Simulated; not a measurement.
# TaN: stress in a strained cell, part 2 of 2

TaN is deformed so: equal xx and yy strain of +2 %. What stress and forces result, by LAPW, PAW and all-electron datasets made for the crystal?

DFT PBE; a database cell (COD). «Crystal datasets» are all-electron PAW datasets made for this crystal. Earlier steps stand in the parts before.

**5. All-electron PAW on datasets made for the crystal**

input.yaml reads:

```yaml
crystal:
  lattice:
    - [5.2886992409, 0.0, 0.0]
    - [-2.6443496205, 4.5801478956, 0.0]
    - [0.0, 0.0, 2.908]
  atoms:
    - { symbol: Ta, position: [0.0, 0.0, 0.0] }
    - { symbol: Ta, position: [0.3333333333, 0.6666666667, 0.5] }
    - { symbol: Ta, position: [0.6666666667, 0.3333333333, 0.5] }
    - { symbol: "N", position: [0.5, 0.0, 0.0] }
    - { symbol: "N", position: [0.5, 0.5, 0.0] }
    - { symbol: "N", position: [0.0, 0.5, 0.0] }
kpoints:
  mp_grid: { grid: [5, 5, 8] }
scf:
  occupations: { method: fermi_dirac, width: 0.03 }
hamiltonian:
  xc: pbe
  pseudopotentials: { kind: all_electron, datasets: crystal }
output:
  forces: true
  stress: true
  eigenvalues: true
  efg: { contact_densities: true }
```

Run with:

```sh
> dft run input.yaml --threads 2 --pin off --max-ram 6144MiB --backend cpu --events-out ev --progress --plain --runs-dir out
```

What it wrote:

```text
hamiltonian.pseudopotentials.datasets: crystal makes datasets for this crystal and solves the spheres of its atoms anew in each pass: cutoff 500.0 eV, the density's 2000.0 eV; for an error of 0.50 meV an atom under PBE, 3.0 meV for the cell; an energy difference from a run of another recipe may be off by several times the error for the cell, under r2SCAN by more, where some 0.1 meV an atom stays at smaller errors; N in spheres of 0.857 Å, 5 of its electrons in bands; Ta in spheres of 1.244 Å, 27 of its electrons in bands
band count auto-derived: 64 (N_el = 96.0; filled up to band 48; 58 by the electrons, moments and atoms)
Ta: output.efg is read without spin–orbit coupling, which moves field gradients at and beside such atoms by some per cent and up to a factor of two; PAW files take it under magnetization.noncollinear and magnetization.spin_orbit
Engine: dft
Pseudopotentials: kind: all_electron
Pseudopotential: Ta, paw, valence charge 27, recommended cutoff 500 eV (normal), Koelling and Harmon's equation, gaussian nucleus
Pseudopotential: N, paw, valence charge 5, recommended cutoff 500 eV (normal), Koelling and Harmon's equation, gaussian nucleus
Functional definition: PBE
  parameter kappa = 0.804
  parameter beta = 0.06672455060314922
  exchange = pbe_x(kappa = kappa, mu = beta*pi^2/3)
  correlation = pbe_c(beta = beta)
Crystal: 6 atoms, lattice volume = 70.441 Å³
Basis set: ecut = 500 eV, 1787 PW (Γ), exchange–correlation on 80×80×48 points (8 copies of the dense FFT grid, shifted against one another)
Bands: 64, of which v1, the nominal top of the filled ones, is band 48 counted from 1 (47 counted from 0)
Symmetry: 24 space group operations
Space group: P6/mmm (ITA 191), of the structure as read, at distance tolerance 4.1e-5 Å
k-points: 25 of 200
Non-local potential: Ta, projectors of the file, l = 0: 2, l = 1: 2, l = 2: 1, l = 3: 2
Non-local potential: N, projectors of the file, l = 0: 1, l = 1: 1
PAW form: soft (Blöchl's): semilocal exchange-correlation on the pseudo side does not see the compensation charge
PAW one-centre angular grid: Ta, 590 points (default); XC on its mesh's 1791 points in the sphere
PAW one-centre angular grid: N, 110 points (default); XC on its mesh's 1905 points in the sphere
Initial density: superposition of atomic densities (neutral atoms: chi_scale 0, normalization atom)
Initial wavefunctions: pseudopotential atomic-orbital guess
Functional: x = pbe(κ = 0.804, μ = 0.2195149727645171), c = pbe(β = 0.06672455060314922)
iter 1 solved again at ethr=4.33e-2 eV; its pass at ethr=1.00e-1 eV (dr2=4.16e1 eV) is discarded
SCF iter   1: F=—  HF=-1278192.437789 eV  |F-HF|=—  |Δ(HF+E_count)|=         —  Δρ=2.15e-1  dr2=4.05e1  ethr=4.33e-2  ⟨swp⟩=2.0  Hψ=7563  notcnv=0
preconditioner: auto → Kerker (q_TF=auto, 2.873 Å⁻¹)  [metal: Δε(μ)=0.080 eV  Ē_g=23.050 eV  σ=0.030 eV  W_gap=0.44  n_scr=32 (ndim 8)  ℏωp=42.0 eV  f_vac=0.000  D(μ)=0.83/eV (n_scr^D=6)]
SCF iter   2: F=—  HF=-1278183.542649 eV  |F-HF|=—  |Δ(HF+E_count)|=    8.90e0  Δρ=7.47e-2  dr2=5.27e0  ethr=4.22e-2  ⟨swp⟩=3.0  Hψ=3440  notcnv=0  defer=1
preconditioner: auto → Resta (q_TF=auto, 2.873 Å⁻¹)  ε∞=4.2  [insulator: Δε(μ)=0.143 eV  Ē_g=23.486 eV  σ=0.030 eV  W_gap=0.79  n_scr=32 (ndim 8)  ℏωp=42.0 eV  f_vac=0.000  D(μ)=0.40/eV (n_scr^D=0)  ε∞_Penn≈4.2]
iter 3 solved again at ethr=5.11e-4 eV; its pass at ethr=5.49e-3 eV (dr2=4.90e-1 eV) is discarded
SCF iter   3: F=—  HF=-1278182.017459 eV  |F-HF|=—  |Δ(HF+E_count)|=    1.53e0  Δρ=3.68e-2  dr2=4.93e-1  ethr=5.11e-4  ⟨swp⟩=2.0  Hψ=6786  notcnv=0
SCF iter   4: F=—  HF=-1278182.005941 eV  |F-HF|=—  |Δ(HF+E_count)|=   1.15e-2  Δρ=1.69e-2  dr2=8.82e-2  ethr=5.11e-4  ⟨swp⟩=3.0  Hψ=3805  notcnv=0
SCF iter   5: F=—  HF=-1278182.023297 eV  |F-HF|=—  |Δ(HF+E_count)|=   1.74e-2  Δρ=3.64e-3  dr2=9.35e-3  ethr=9.19e-5  ⟨swp⟩=3.1  Hψ=3994  notcnv=0  defer=1
SCF iter   6: F=—  HF=-1278182.017920 eV  |F-HF|=—  |Δ(HF+E_count)|=   5.38e-3  Δρ=1.14e-3  dr2=8.65e-4  ethr=9.74e-6  ⟨swp⟩=3.0  Hψ=3715  notcnv=0  defer=1
SCF iter   7: F=—  HF=-1278182.020802 eV  |F-HF|=—  |Δ(HF+E_count)|=   2.88e-3  Δρ=5.57e-4  dr2=2.50e-4  ethr=9.01e-7  ⟨swp⟩=3.1  Hψ=3604  notcnv=0  defer=2
SCF iter   8: F=—  HF=-1278182.020820 eV  |F-HF|=—  |Δ(HF+E_count)|=   1.74e-5  Δρ=2.84e-4  dr2=8.09e-5  ethr=2.61e-7  ⟨swp⟩=3.0  Hψ=3305  notcnv=0
SCF iter   9: F=—  HF=-1278182.020757 eV  |F-HF|=—  |Δ(HF+E_count)|=   6.26e-5  Δρ=9.56e-5  dr2=6.85e-6  ethr=8.43e-8  ⟨swp⟩=2.8  Hψ=3318  notcnv=0
SCF iter  10: F=—  HF=-1278182.020758 eV  |F-HF|=—  |Δ(HF+E_count)|=   9.39e-7  Δρ=2.14e-5  dr2=1.93e-7  ethr=7.14e-9  ⟨swp⟩=3.0  Hψ=2987  notcnv=0
SCF iter  11: F=-1278182.020758 eV  HF=-1278182.020758 eV  |F-HF|=6.52e-9  |Δ(HF+E_count)|=   6.15e-8  Δρ=4.02e-6  dr2=1.01e-8  ethr=2.01e-10  ⟨swp⟩=3.0  Hψ=3046  notcnv=0
SCF 1 converged in 11 iterations: F = -1278182.020757 eV  dr2 = 1.01e-8
  Residual-converged pass: ⟨swp⟩=2.6  Hψ=2698  notcnv=0  max |occ|·‖R‖ = 6.5e-6 eV (tolerance 6.7e-6 eV)  dr2=1.02e-8  dr2_onsite=2.23e-8  max |Δocc| = 3.1e-10
SCF converged after 11 iterations
Free energy (F): -1278182.020757 eV
Harris-Foulkes:  -1278182.020757 eV  (|F-HF|=6.52e-9)
Internal energy: -1278182.015797 eV  (E = F + TS)
E sigma→0 (E₀):  -1278182.018277 eV
Entropy (-TS):   -0.004960 eV (-0.827 meV/atom)
Past the cutoff: the bands carry plane waves up to 1.75 times it, of which those up to 1.5 times it add -0.000339 eV an atom, each by itself; the spheres take 0.000171 eV an atom off the energy for waves past 1.75 times it
By the cutoff:   a pressure is off by up to 0.007 GPa (1.2 times the spheres' own share and the shells' term, over an atom's volume, and 0.004 GPa: a bound that held against runs at twice the plane waves)
Past the cutoffs: a stress includes 0.0013 GPa for waves and charges beyond them, in addition to the slope of what the spheres take
In the spheres:  the bands' charges fall short by 7.8e-7 e at most (sound up to 1e-3)
Fermi energy:    23.642002 eV
--- Per-component energies (eV) ---
  The terms above E_closure are by the made datasets' own strengths, without shells solved beside the bands.
--- Forces (eV/Å), atoms counted from 1 ---
  atom   1  Ta     0.00000000    -0.00000000     0.00000000
  atom   2  Ta     0.00000000     0.00000000     0.00000000
  atom   3  Ta    -0.00000000    -0.00000000    -0.00000000
  atom   4  N     -0.00000000     0.00000000    -0.00000000
  atom   5  N     -0.00000000     0.00000000     0.00000000
  atom   6  N      0.00000000    -0.00000000     0.00000000
  max |Σ_I F_I| component: 1.68e-29 eV/Å
--- Stress (GPa, compression-positive) ---
       -2.087660       0.000000      -0.000000
        0.000000      -2.087660       0.000000
       -0.000000       0.000000       2.346552
  P = ⅓ Tr σ = -0.6096 GPa (-6.096 kbar)
--- PAW observables at the nuclei: V_zz in 10²¹ V/m², potentials from the cell's mean, atoms counted from 1 ---
  atom   1  Ta V_zz =   -47.160791   η = 0.0000   by run symmetry: allowed
            electrostatic potential = -14498.314000 V   contact ρ = 8150557.191958 e/Å³
  atom   2  Ta V_zz =   -34.059506   η = 0.0000   by run symmetry: allowed
            electrostatic potential = -14498.183466 V   contact ρ = 8150602.386919 e/Å³
  atom   3  Ta V_zz =   -34.059506   η = 0.0000   by run symmetry: allowed
            electrostatic potential = -14498.183466 V   contact ρ = 8150602.386919 e/Å³
  atom   4  N  V_zz =    +2.813251   η = 0.6552   by run symmetry: allowed
            electrostatic potential = -527.902548 V   contact ρ = 1415.021462 e/Å³
  atom   5  N  V_zz =    +2.813251   η = 0.6552   by run symmetry: allowed
            electrostatic potential = -527.902548 V   contact ρ = 1415.021462 e/Å³
  atom   6  N  V_zz =    +2.813251   η = 0.6552   by run symmetry: allowed
            electrostatic potential = -527.902548 V   contact ρ = 1415.021462 e/Å³
--- Band table (eV; the first three rows and the last of 25) ---
  k-point 0: bands = ["-45.7285", "-45.6917", "-45.2669", "-12.5712", "-12.5712", "-12.2213", "-12.2213", "-11.9980", "-11.8875", "-11.8486", "-11.8486", "-11.0644", "2.4671", "2.4924", "2.5073", "2.5073", "2.5197", "2.5197", "2.5203", "2.5205", "2.5298", "2.5298", "2.5346", "2.5346", "2.5768", "2.5940", "2.7658", "2.7660", "2.8709", "2.8709", "2.9072", "2.9072", "2.9580", "5.4562", "8.4583", "8.4583", "13.5837", "16.5983", "16.5983", "17.7279", "17.7279", "18.2204", "20.4980", "20.4980", "20.5459", "21.1040", "21.4557", "22.3978", "22.3978", "24.5545", "24.5545", "24.5722", "25.6801", "25.6801", "26.2547", "26.7786", "26.7786", "27.2670"]
  k-point 1: bands = ["-45.7217", "-45.6851", "-45.2613", "-12.5494", "-12.5494", "-12.2004", "-12.2004", "-12.1377", "-12.0137", "-11.8436", "-11.8436", "-11.1624", "2.4704", "2.4930", "2.5038", "2.5038", "2.5205", "2.5206", "2.5252", "2.5252", "2.5313", "2.5313", "2.5368", "2.5368", "2.5693", "2.5863", "2.7658", "2.7662", "2.8698", "2.8698", "2.9109", "2.9109", "2.9507", "5.7845", "8.3252", "8.3252", "14.1381", "16.6128", "16.6128", "17.5650", "17.5650", "18.0488", "19.7865", "19.7865", "20.5234", "21.1817", "22.1367", "22.7267", "22.7267", "24.4209", "24.4209", "24.7460", "25.9676", "25.9676", "26.4408", "26.5793", "26.5793", "27.8927"]
  k-point 2: bands = ["-45.7054", "-45.6691", "-45.2480", "-12.4962", "-12.4962", "-12.4618", "-12.3089", "-12.1481", "-12.1481", "-11.8328", "-11.8328", "-11.3932", "2.4768", "2.4945", "2.4945", "2.4945", "2.5208", "2.5210", "2.5260", "2.5260", "2.5402", "2.5402", "2.5511", "2.5511", "2.5519", "2.5692", "2.7660", "2.7666", "2.8674", "2.8674", "2.9201", "2.9201", "2.9342", "6.6314", "8.0013", "8.0013", "15.5859", "16.4269", "16.4269", "16.8870", "17.3162", "17.3162", "19.0924", "19.0924", "21.3777", "21.6984", "22.9392", "22.9392", "23.4351", "23.4351", "23.8667", "25.2308", "26.5396", "26.5396", "26.9141", "26.9141", "26.9387", "29.1548"]
  k-point 24: bands = ["-45.6680", "-45.6607", "-45.2291", "-12.8292", "-12.7838", "-12.4572", "-12.2954", "-12.1994", "-12.0373", "-11.8202", "-11.8124", "-11.6940", "2.4750", "2.4913", "2.4986", "2.5016", "2.5060", "2.5065", "2.5111", "2.5247", "2.5416", "2.5440", "2.5631", "2.5677", "2.5702", "2.5741", "2.7655", "2.7670", "2.8637", "2.8639", "2.9133", "2.9327", "2.9328", "7.4851", "7.8000", "7.9960", "15.5437", "16.1356", "16.5569", "16.5760", "17.0446", "17.1879", "17.9843", "19.8213", "20.1529", "20.8389", "21.7972", "21.8023", "25.3299", "25.4893", "26.3954", "26.5016", "26.6223", "27.2381", "27.3444", "27.6073", "29.2802", "29.5762"]
```

It took 29 s on 2 threads of Arm Neoverse V1, shared host; peak memory 0.99 GiB.

In short: pressure -0.61 GPa; no gap; Vzz Ta1 -47.2 (η = 0.00), Ta2 -34.1 (η = 0.00), N4 2.81 (η = 0.66) (10²¹ V/m²).

**6. Side by side**

Stress (GPa, compression positive):

| method | xx | yy | zz | yz | xz | xy |
| --- | --- | --- | --- | --- | --- | --- |
| LAPW | -2.09 | -2.09 | 2.35 | 0.00 | 0.00 | 0.00 |
| PAW | -2.21 | -2.21 | 2.24 | 0.00 | 0.00 | 0.00 |
| crystal datasets | -2.09 | -2.09 | 2.35 | 0.00 | 0.00 | 0.00 |

| method | pressure (GPa) | Vzz Ta1 (10²¹ V/m²) | Vzz Ta2 (10²¹ V/m²) | Vzz N4 (10²¹ V/m²) | SCF cycles, all passes |
| --- | --- | --- | --- | --- | --- |
| LAPW | -0.61 | – | – | – | 12 |
| PAW | -0.73 | -47.29 | -36.50 | 2.77 | 7 |
| crystal datasets | -0.61 | -47.16 | -34.06 | 2.81 | 11 |

**7. Summary of results**

The summary covers parts 1 to 2.

| quantity | value |
| --- | --- |
| pressure | LAPW -0.61, PAW -0.73, crystal datasets -0.61 GPa |
| largest shear or deviatoric stress (LAPW) | 2.96 GPa |

What this shows: The largest part of the stress beyond the pressure is 2.96 GPa in size, in the zz component; the atoms are carried along and not relaxed. No run of the undeformed cell stands beside it, so the pressure holds what the given cell had before the change. PAW: stress within 0.12 GPa of LAPW. Crystal datasets: stress within 0.01 GPa of LAPW. Spin-orbit coupling is left out, though the cell holds Ta; in elements this heavy it can shift bands and gaps by tenths of an eV.
